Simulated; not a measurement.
# SiO2: a line through an energy map

Aim: follow the energy of SiO₂ (P4_2/mnm, No. 136; 6 atoms in the cell) along one coordinate, amplitude of mode 5 (384 cm⁻¹), with the other held at amplitude of mode 4 (219 cm⁻¹) = −0.057 Å.

Computed with an electronic-structure code (DFT LDA, scalar-relativistic, plane waves, PAW, unless a step's input says otherwise).

9 further runs of the same task are left out: 9 set aside as unsound or not needed. Runs told in other sessions of the task aren't counted.

### Step 1. The starting structure

It takes space group P4_2/mnm (No. 136, tetragonal). Conventional cell: a = 4.155 Å, b = 4.155 Å, c = 2.661 Å, α = 90.00°, β = 90.00°, γ = 90.00°. Si (site symmetry mmm) has 6 O at 1.75 to 1.80 Å in its first shell of neighbours. O (site symmetry m2m) is surrounded by 3 Si at 1.75 to 1.80 Å.

Coordinates:

```cif
data_structure
_symmetry_space_group_name_H-M 'P4_2/mnm'
_symmetry_Int_Tables_number 136
_cell_length_a 4.1552
_cell_length_b 4.1552
_cell_length_c 2.6613
_cell_angle_alpha 90.000
_cell_angle_beta 90.000
_cell_angle_gamma 90.000
_cell_volume 45.95
loop_
_atom_site_label
_atom_site_type_symbol
_atom_site_symmetry_multiplicity
_atom_site_Wyckoff_symbol
_atom_site_fract_x
_atom_site_fract_y
_atom_site_fract_z
_atom_site_occupancy
Si1 Si 2 a 0.50000 0.50000 0.50000 1
O1 O 4 f 0.69443 0.69443 0.00000 1
```

It goes back to an entry of the Materials Project, which need not be the stable form.

It is the result of an earlier relaxation at this level (volume 7.66 Å³/atom; gap on the mesh: 5.82 eV).

### Step 2. What is varied

The energy is mapped over two normal modes frozen in (zone-centre modes of the cell shown).

First coordinate, amplitude of mode 4 (219 cm⁻¹), largest displacement: 11 values from −0.283 Å. Second coordinate, amplitude of mode 5 (384 cm⁻¹), largest displacement: 11 values from −0.069 Å.

Nothing else is relaxed (the cell and all other modes fixed). Energies count from the relaxed high-symmetry cell. Points are written as (first, second).

The modes come from a phonon run on the reference cell, made beforehand.

Displacement patterns for an amplitude of 1 (Å):

```tsv
atom	x1	y1	z1	x2	y2	z2
Si1	0.000	0.000	0.000	0.000	0.000	1.000
Si2	0.000	0.000	0.000	0.000	0.000	-1.000
O3	0.707	-0.707	0.000	0.000	0.000	0.453
O4	0.707	0.707	0.000	0.000	0.000	-0.453
O5	-0.707	0.707	0.000	0.000	0.000	0.453
O6	-0.707	-0.707	0.000	0.000	0.000	-0.453
```

### Step 3. Point (−0.057 Å, −0.069 Å)

input.yaml reads:

```yaml
crystal:
  lattice:
    - [4.1551517022, 0.0, 0.0]
    - [0.0, 4.1551517022, 0.0]
    - [0.0, 0.0, 2.6613102772]
  atoms:
    - { symbol: Si, position: [0.5, 0.5, 0.4740729217] }
    - { symbol: Si, position: [0.0, 0.0, 0.0259270783] }
    - { symbol: O, position: [0.6847933421, 0.7040572567, -0.0117369816] }
    - { symbol: O, position: [0.1847933421, 0.7959427433, 0.5117369816] }
    - { symbol: O, position: [0.3152066579, 0.2959427433, -0.0117369816] }
    - { symbol: O, position: [0.8152066579, 0.2040572567, 0.5117369816] }
basis:
  ecutwfc: 520.0
kpoints:
  mp_grid: { grid: [6, 6, 8] }
hamiltonian:
  xc: lda
  pseudopotentials: { kind: paw, paw: { folder: soft_1 } }
scf:
  occupations: { method: gaussian, width: 0.05 }
output:
  forces: true
  stress: true
  eigenvalues: true
```

The run is started by

```
dft run input.yaml --threads 2 --pin off --max-ram 4096MiB --backend cpu --events-out ev --progress --plain --runs-dir out
```

Output, shortened:

```text
Warning: <dir> the record states the generating functional pbe (its physics header spells it `PBE`), which answers neither for hamiltonian.xc's functional nor for the lda family's — results may be inconsistent (PPs are generated against a specific XC)
[...]
Warning: RAYON_NUM_THREADS=2 ignored (pool sized by the plan → 2); use --threads N
[...]
Pseudopotentials: kind: paw
Pseudopotential: Si, paw, valence charge 4, recommended cutoff 420 eV (normal), <dir>
Pseudopotential: O, paw, valence charge 6, recommended cutoff 420 eV (normal), <dir>
Functional definition: SPW92
[...]
Crystal: 6 atoms, lattice volume = 45.948 Å³
Basis set: ecut = 520 eV, 1217 PW (Γ)
Bands: 22, of which v1, the nominal top of the filled ones, is band 16 counted from 1 (15 counted from 0)
Symmetry: 4 space group operations
Space group: P21212 (ITA 18), of the structure as read, at distance tolerance 3.6e-5 Å
k-points: 80 of 288 (time reversal used)
[...]
SCF iter   1: F=—  HF=-3447.465728 eV  |F-HF|=—  |Δ(HF+E_count)|=         —  Δρ=1.41e-1  dr2=7.17e0  ethr=3.10e-3  ⟨swp⟩=6.1  Hψ=9713  notcnv=0
[...]
SCF iter   7: F=-3445.364460 eV  HF=-3445.364460 eV  |F-HF|=1.17e-8  |Δ(HF+E_count)|=   3.13e-8  Δρ=8.44e-6  dr2=1.65e-8  ethr=3.13e-10  ⟨swp⟩=9.8  Hψ=8585  notcnv=0
[...]
SCF converged after 7 iterations
Free energy (F): -3445.364460 eV
[...]
E sigma→0 (E₀):  -3445.364460 eV
Fermi energy:    13.334992 eV
[...]
--- Forces (eV/Å), atoms counted from 1 ---
  atom   1  Si     0.00000000     0.00000000     1.04329582
  atom   2  Si     0.00000000     0.00000000    -1.04329582
  atom   3  O      0.14172799    -0.08648437     0.27103002
  atom   4  O      0.14172799     0.08648437    -0.27103002
  atom   5  O     -0.14172799     0.08648437     0.27103002
  atom   6  O     -0.14172799    -0.08648437    -0.27103002
[...]
--- Stress (GPa, compression-positive) ---
        2.954352       0.000000       0.000000
        0.000000      -2.386850       0.000000
        0.000000       0.000000      -0.148759
  P = ⅓ Tr σ = 0.1396 GPa (1.396 kbar)
--- Band table (eV; the first three rows and the last of 80) ---
  k-point 0: bands = ["-12.0623", "-8.3312", "-8.1855", "-7.9810", "-0.5257", "3.6783", "3.9658", "4.1372", "4.9495", "5.2969", "7.2161", "7.3334", "7.9166", "9.5216", "9.6375", "10.4445", "16.2255", "16.9435", "18.8083", "18.8739", "21.2986"]
[...]
```

Wall time 9.3 s (2 threads of Arm Neoverse N1, shared host); peak memory 0.37 GiB.

That is 0.11 eV from the zero.

### Step 4. The run at (−0.057 Å, −0.055 Å)

input.yaml reads:

```yaml
crystal:
  lattice:
    - [4.1551517022, 0.0, 0.0]
    - [0.0, 4.1551517022, 0.0]
    - [0.0, 0.0, 2.6613102772]
  atoms:
    - { symbol: Si, position: [0.5, 0.5, 0.4792583373] }
    - { symbol: Si, position: [0.0, 0.0, 0.0207416627] }
    - { symbol: O, position: [0.6847933421, 0.7040572567, -0.0093895852] }
    - { symbol: O, position: [0.1847933421, 0.7959427433, 0.5093895852] }
    - { symbol: O, position: [0.3152066579, 0.2959427433, -0.0093895852] }
    - { symbol: O, position: [0.8152066579, 0.2040572567, 0.5093895852] }
basis:
  ecutwfc: 520.0
kpoints:
  mp_grid: { grid: [6, 6, 8] }
hamiltonian:
  xc: lda
  pseudopotentials: { kind: paw, paw: { folder: soft_1 } }
scf:
  occupations: { method: gaussian, width: 0.05 }
output:
  forces: true
  stress: true
  eigenvalues: true
```

The run is started by

```
dft run input.yaml --threads 2 --pin off --max-ram 4096MiB --backend cpu --events-out ev --progress --plain --runs-dir out
```

Output, shortened:

```text
Warning: <dir> the record states the generating functional pbe (its physics header spells it `PBE`), which answers neither for hamiltonian.xc's functional nor for the lda family's — results may be inconsistent (PPs are generated against a specific XC)
[...]
Warning: RAYON_NUM_THREADS=2 ignored (pool sized by the plan → 2); use --threads N
[...]
[... 4 set-up lines as earlier in the session ...]
[...]
Crystal: 6 atoms, lattice volume = 45.948 Å³
Basis set: ecut = 520 eV, 1217 PW (Γ)
Bands: 22, of which v1, the nominal top of the filled ones, is band 16 counted from 1 (15 counted from 0)
[... 2 set-up lines as earlier in the session ...]
k-points: 80 of 288 (time reversal used)
[...]
SCF iter   7: F=-3445.396470 eV  HF=-3445.396470 eV  |F-HF|=1.05e-8  |Δ(HF+E_count)|=   3.15e-8  Δρ=7.99e-6  dr2=1.49e-8  ethr=3.13e-10  ⟨swp⟩=9.7  Hψ=8554  notcnv=0
[...]
SCF converged after 7 iterations
Free energy (F): -3445.396470 eV
[...]
E sigma→0 (E₀):  -3445.396470 eV
Fermi energy:    13.341791 eV
[...]
--- Forces (eV/Å), atoms counted from 1 ---
  atom   1  Si     0.00000000     0.00000000     0.83418408
  atom   2  Si     0.00000000     0.00000000    -0.83418408
  atom   3  O      0.12804205    -0.10167073     0.21729351
  atom   4  O      0.12804205     0.10167073    -0.21729351
  atom   5  O     -0.12804205     0.10167073     0.21729351
  atom   6  O     -0.12804205    -0.10167073    -0.21729351
[...]
--- Stress (GPa, compression-positive) ---
        2.749806       0.000000       0.000000
        0.000000      -2.619110       0.000000
        0.000000       0.000000      -0.210660
  P = ⅓ Tr σ = -0.0267 GPa (-0.267 kbar)
--- Band table (eV; the first three rows and the last of 80) ---
  k-point 0: bands = ["-12.0626", "-8.3316", "-8.1860", "-7.9800", "-0.5312", "3.6766", "3.9655", "4.1351", "4.9456", "5.2887", "7.2134", "7.3312", "7.9199", "9.5198", "9.6356", "10.4422", "16.2413", "16.9447", "18.8181", "18.8846", "21.3032"]
[...]
```

It took 9.3 s on 2 threads of Arm Neoverse N1, shared host; peak memory 0.37 GiB.

On the map this point reads 0.08 eV.

### Step 5. Grid point (−0.057 Å, −0.028 Å)

input.yaml reads:

```yaml
crystal:
  lattice:
    - [4.1551517022, 0.0, 0.0]
    - [0.0, 4.1551517022, 0.0]
    - [0.0, 0.0, 2.6613102772]
  atoms:
    - { symbol: Si, position: [0.5, 0.5, 0.4896291687] }
    - { symbol: Si, position: [0.0, 0.0, 0.0103708313] }
    - { symbol: O, position: [0.6847933421, 0.7040572567, -0.0046947926] }
    - { symbol: O, position: [0.1847933421, 0.7959427433, 0.5046947926] }
    - { symbol: O, position: [0.3152066579, 0.2959427433, -0.0046947926] }
    - { symbol: O, position: [0.8152066579, 0.2040572567, 0.5046947926] }
basis:
  ecutwfc: 520.0
kpoints:
  mp_grid: { grid: [6, 6, 8] }
hamiltonian:
  xc: lda
  pseudopotentials: { kind: paw, paw: { folder: soft_1 } }
scf:
  occupations: { method: gaussian, width: 0.05 }
output:
  forces: true
  stress: true
  eigenvalues: true
```

The run is started by

```
dft run input.yaml --threads 2 --pin off --max-ram 4096MiB --backend cpu --events-out ev --progress --plain --runs-dir out
```

Output, shortened:

```text
Warning: <dir> the record states the generating functional pbe (its physics header spells it `PBE`), which answers neither for hamiltonian.xc's functional nor for the lda family's — results may be inconsistent (PPs are generated against a specific XC)
[...]
Warning: RAYON_NUM_THREADS=2 ignored (pool sized by the plan → 2); use --threads N
[...]
[... 4 set-up lines as earlier in the session ...]
[...]
Crystal: 6 atoms, lattice volume = 45.948 Å³
Basis set: ecut = 520 eV, 1217 PW (Γ)
Bands: 22, of which v1, the nominal top of the filled ones, is band 16 counted from 1 (15 counted from 0)
[... 2 set-up lines as earlier in the session ...]
k-points: 80 of 288 (time reversal used)
[...]
SCF iter   7: F=-3445.439150 eV  HF=-3445.439150 eV  |F-HF|=8.86e-9  |Δ(HF+E_count)|=   2.55e-8  Δρ=7.35e-6  dr2=1.26e-8  ethr=3.13e-10  ⟨swp⟩=9.6  Hψ=8476  notcnv=0
[...]
SCF converged after 7 iterations
Free energy (F): -3445.439150 eV
[...]
E sigma→0 (E₀):  -3445.439150 eV
Fermi energy:    13.350880 eV
[...]
--- Forces (eV/Å), atoms counted from 1 ---
  atom   1  Si     0.00000000     0.00000000     0.41678800
  atom   2  Si     0.00000000     0.00000000    -0.41678800
  atom   3  O      0.10973123    -0.12197535     0.10895595
  atom   4  O      0.10973123     0.12197535    -0.10895595
  atom   5  O     -0.10973123     0.12197535     0.10895595
  atom   6  O     -0.10973123    -0.12197535    -0.10895595
[...]
--- Stress (GPa, compression-positive) ---
        2.478302       0.000000       0.000000
        0.000000      -2.927727       0.000000
        0.000000       0.000000      -0.293307
  P = ⅓ Tr σ = -0.2476 GPa (-2.476 kbar)
--- Band table (eV; the first three rows and the last of 80) ---
  k-point 0: bands = ["-12.0631", "-8.3322", "-8.1866", "-7.9786", "-0.5385", "3.6742", "3.9650", "4.1324", "4.9404", "5.2777", "7.2099", "7.3283", "7.9242", "9.5175", "9.6330", "10.4392", "16.2626", "16.9464", "18.8312", "18.8989", "21.3092"]
[...]
```

Wall time 9.3 s (2 threads of Arm Neoverse N1, shared host); peak memory 0.37 GiB.

On the map this point reads 0.033 eV.

### Step 6. The run at (−0.057 Å, −0.014 Å)

input.yaml reads:

```yaml
crystal:
  lattice:
    - [4.1551517022, 0.0, 0.0]
    - [0.0, 4.1551517022, 0.0]
    - [0.0, 0.0, 2.6613102772]
  atoms:
    - { symbol: Si, position: [0.5, 0.5, 0.4948145843] }
    - { symbol: Si, position: [0.0, 0.0, 0.0051854157] }
    - { symbol: O, position: [0.6847933421, 0.7040572567, -0.0023473963] }
    - { symbol: O, position: [0.1847933421, 0.7959427433, 0.5023473963] }
    - { symbol: O, position: [0.3152066579, 0.2959427433, -0.0023473963] }
    - { symbol: O, position: [0.8152066579, 0.2040572567, 0.5023473963] }
basis:
  ecutwfc: 520.0
kpoints:
  mp_grid: { grid: [6, 6, 8] }
hamiltonian:
  xc: lda
  pseudopotentials: { kind: paw, paw: { folder: soft_1 } }
scf:
  occupations: { method: gaussian, width: 0.05 }
output:
  forces: true
  stress: true
  eigenvalues: true
```

The run is started by

```
dft run input.yaml --threads 2 --pin off --max-ram 4096MiB --backend cpu --events-out ev --progress --plain --runs-dir out
```

Output, shortened:

```text
Warning: <dir> the record states the generating functional pbe (its physics header spells it `PBE`), which answers neither for hamiltonian.xc's functional nor for the lda family's — results may be inconsistent (PPs are generated against a specific XC)
[...]
Warning: RAYON_NUM_THREADS=2 ignored (pool sized by the plan → 2); use --threads N
[...]
[... 4 set-up lines as earlier in the session ...]
[...]
Crystal: 6 atoms, lattice volume = 45.948 Å³
Basis set: ecut = 520 eV, 1217 PW (Γ)
Bands: 22, of which v1, the nominal top of the filled ones, is band 16 counted from 1 (15 counted from 0)
[... 2 set-up lines as earlier in the session ...]
k-points: 80 of 288 (time reversal used)
[...]
SCF iter   7: F=-3445.449819 eV  HF=-3445.449819 eV  |F-HF|=8.51e-9  |Δ(HF+E_count)|=   3.17e-8  Δρ=7.19e-6  dr2=1.21e-8  ethr=3.13e-10  ⟨swp⟩=9.6  Hψ=8479  notcnv=0
[...]
SCF converged after 7 iterations
Free energy (F): -3445.449819 eV
[...]
E sigma→0 (E₀):  -3445.449819 eV
Fermi energy:    13.353156 eV
[...]
--- Forces (eV/Å), atoms counted from 1 ---
  atom   1  Si     0.00000000     0.00000000     0.20835578
  atom   2  Si     0.00000000     0.00000000    -0.20835578
  atom   3  O      0.10514194    -0.12706194     0.05451634
  atom   4  O      0.10514194     0.12706194    -0.05451634
  atom   5  O     -0.10514194     0.12706194     0.05451634
  atom   6  O     -0.10514194    -0.12706194    -0.05451634
[...]
--- Stress (GPa, compression-positive) ---
        2.410639       0.000000       0.000000
        0.000000      -3.004698       0.000000
        0.000000       0.000000      -0.313997
  P = ⅓ Tr σ = -0.3027 GPa (-3.027 kbar)
--- Band table (eV; the first three rows and the last of 80) ---
  k-point 0: bands = ["-12.0632", "-8.3323", "-8.1868", "-7.9783", "-0.5403", "3.6737", "3.9649", "4.1317", "4.9392", "5.2749", "7.2090", "7.3276", "7.9253", "9.5169", "9.6324", "10.4384", "16.2679", "16.9468", "18.8345", "18.9025", "21.3108"]
[...]
```

Wall time 9.3 s (2 threads of Arm Neoverse N1, shared host); peak memory 0.37 GiB.

That is 0.022 eV from the zero.

### Step 7. Grid point (−0.057 Å, 0.000 Å)

input.yaml reads:

```yaml
crystal:
  lattice:
    - [4.1551517022, 0.0, 0.0]
    - [0.0, 4.1551517022, 0.0]
    - [0.0, 0.0, 2.6613102772]
  atoms:
    - { symbol: Si, position: [0.5, 0.5, 0.5] }
    - { symbol: Si, position: [0.0, 0.0, 0.0] }
    - { symbol: O, position: [0.6847933421, 0.7040572567, 0.0] }
    - { symbol: O, position: [0.1847933421, 0.7959427433, 0.5] }
    - { symbol: O, position: [0.3152066579, 0.2959427433, 0.0] }
    - { symbol: O, position: [0.8152066579, 0.2040572567, 0.5] }
basis:
  ecutwfc: 520.0
kpoints:
  mp_grid: { grid: [6, 6, 8] }
hamiltonian:
  xc: lda
  pseudopotentials: { kind: paw, paw: { folder: soft_1 } }
scf:
  occupations: { method: gaussian, width: 0.05 }
output:
  forces: true
  stress: true
  eigenvalues: true
```

The run is started by

```
dft run input.yaml --threads 2 --pin off --max-ram 4096MiB --backend cpu --events-out ev --progress --plain --runs-dir out
```

Output, shortened:

```text
Warning: <dir> the record states the generating functional pbe (its physics header spells it `PBE`), which answers neither for hamiltonian.xc's functional nor for the lda family's — results may be inconsistent (PPs are generated against a specific XC)
[...]
Warning: RAYON_NUM_THREADS=2 ignored (pool sized by the plan → 2); use --threads N
[...]
[... 4 set-up lines as earlier in the session ...]
[...]
Crystal: 6 atoms, lattice volume = 45.948 Å³
Basis set: ecut = 520 eV, 1217 PW (Γ)
Bands: 22, of which v1, the nominal top of the filled ones, is band 16 counted from 1 (15 counted from 0)
Symmetry: 8 space group operations
Space group: Pnnm (ITA 58), of the structure as read, at distance tolerance 3.6e-5 Å
k-points: 80 of 288
[...]
SCF iter   1: F=—  HF=-3447.544302 eV  |F-HF|=—  |Δ(HF+E_count)|=         —  Δρ=1.40e-1  dr2=7.15e0  ethr=3.10e-3  ⟨swp⟩=6.1  Hψ=9662  notcnv=0
[...]
SCF iter   7: F=-3445.453376 eV  HF=-3445.453376 eV  |F-HF|=8.43e-9  |Δ(HF+E_count)|=   3.23e-8  Δρ=7.17e-6  dr2=1.20e-8  ethr=3.13e-10  ⟨swp⟩=9.4  Hψ=8471  notcnv=0
[...]
SCF converged after 7 iterations
Free energy (F): -3445.453376 eV
[...]
E sigma→0 (E₀):  -3445.453376 eV
Fermi energy:    13.353915 eV
[...]
--- Forces (eV/Å), atoms counted from 1 ---
  atom   1  Si     0.00000000     0.00000000     0.00000000
  atom   2  Si     0.00000000     0.00000000     0.00000000
  atom   3  O      0.10361108    -0.12875836     0.00000000
  atom   4  O      0.10361108     0.12875836     0.00000000
  atom   5  O     -0.10361108     0.12875836     0.00000000
  atom   6  O     -0.10361108    -0.12875836     0.00000000
[...]
--- Stress (GPa, compression-positive) ---
        2.388108       0.000000       0.000000
        0.000000      -3.030334       0.000000
        0.000000       0.000000      -0.320891
  P = ⅓ Tr σ = -0.3210 GPa (-3.210 kbar)
--- Band table (eV; the first three rows and the last of 80) ---
  k-point 0: bands = ["-12.0632", "-8.3323", "-8.1869", "-7.9782", "-0.5409", "3.6735", "3.9648", "4.1314", "4.9387", "5.2740", "7.2087", "7.3273", "7.9256", "9.5167", "9.6322", "10.4382", "16.2697", "16.9469", "18.8356", "18.9037", "21.3113"]
[...]
```

It took 5.3 s on 2 threads of Arm Neoverse N1, shared host; peak memory 0.34 GiB.

Energy on the map's scale: 0.018 eV.

### Step 8. The line in numbers

| amplitude of mode 5 (384 cm⁻¹), largest displacement (Å) | step | energy (eV) | slope (eV per Å) | pressure (GPa) | band gap on the k-mesh (eV) | largest force on an atom (eV/Å) |
| --- | --- | --- | --- | --- | --- | --- |
| −0.069 | 3 | 0.11 | −2.58 | 0.14 | 5.781 | 1.04 |
| −0.055 | 4 | 0.08 | −2.06 | −0.03 | 5.799 | 0.83 |
| −0.041 | – | 0.05 | −1.55 | −0.16 | 5.813 | 0.62 |
| −0.028 | 5 | 0.033 | −1.03 | −0.25 | 5.823 | 0.42 |
| −0.014 | 6 | 0.022 | −0.52 | −0.30 | 5.829 | 0.21 |
| 0.000 | 7 | 0.018 | 0.00 | −0.32 | 5.832 | 0.17 |
| 0.014 | – | 0.022 | 0.52 | −0.30 | 5.829 | 0.21 |
| 0.028 | – | 0.033 | 1.03 | −0.25 | 5.823 | 0.42 |
| 0.041 | – | 0.05 | 1.55 | −0.16 | 5.813 | 0.62 |
| 0.055 | – | 0.08 | 2.06 | −0.03 | 5.799 | 0.83 |
| 0.069 | – | 0.11 | 2.58 | 0.14 | 5.781 | 1.04 |

Energies count from the relaxed high-symmetry cell. Rows without a step come from runs not printed here or follow by symmetry. Slopes come from the forces (and the stress, where the cell changes), not from differences of energies.

Of the points computed the energy is lowest at 0.000 Å, 0.018 eV from the zero. A fit to energies and slopes at the lowest point and its two neighbours puts the minimum at 0.0000 Å, with a curvature of about 37 eV per Å². The highest point computed, at −0.069 Å, lies 0.09 eV above the lowest. This is one cut through a surface in two coordinates; the map's lowest point lies off it.

These are semilocal Kohn-Sham gaps, which aren't the measured quantity. Such gaps usually fall short of the measured ones.
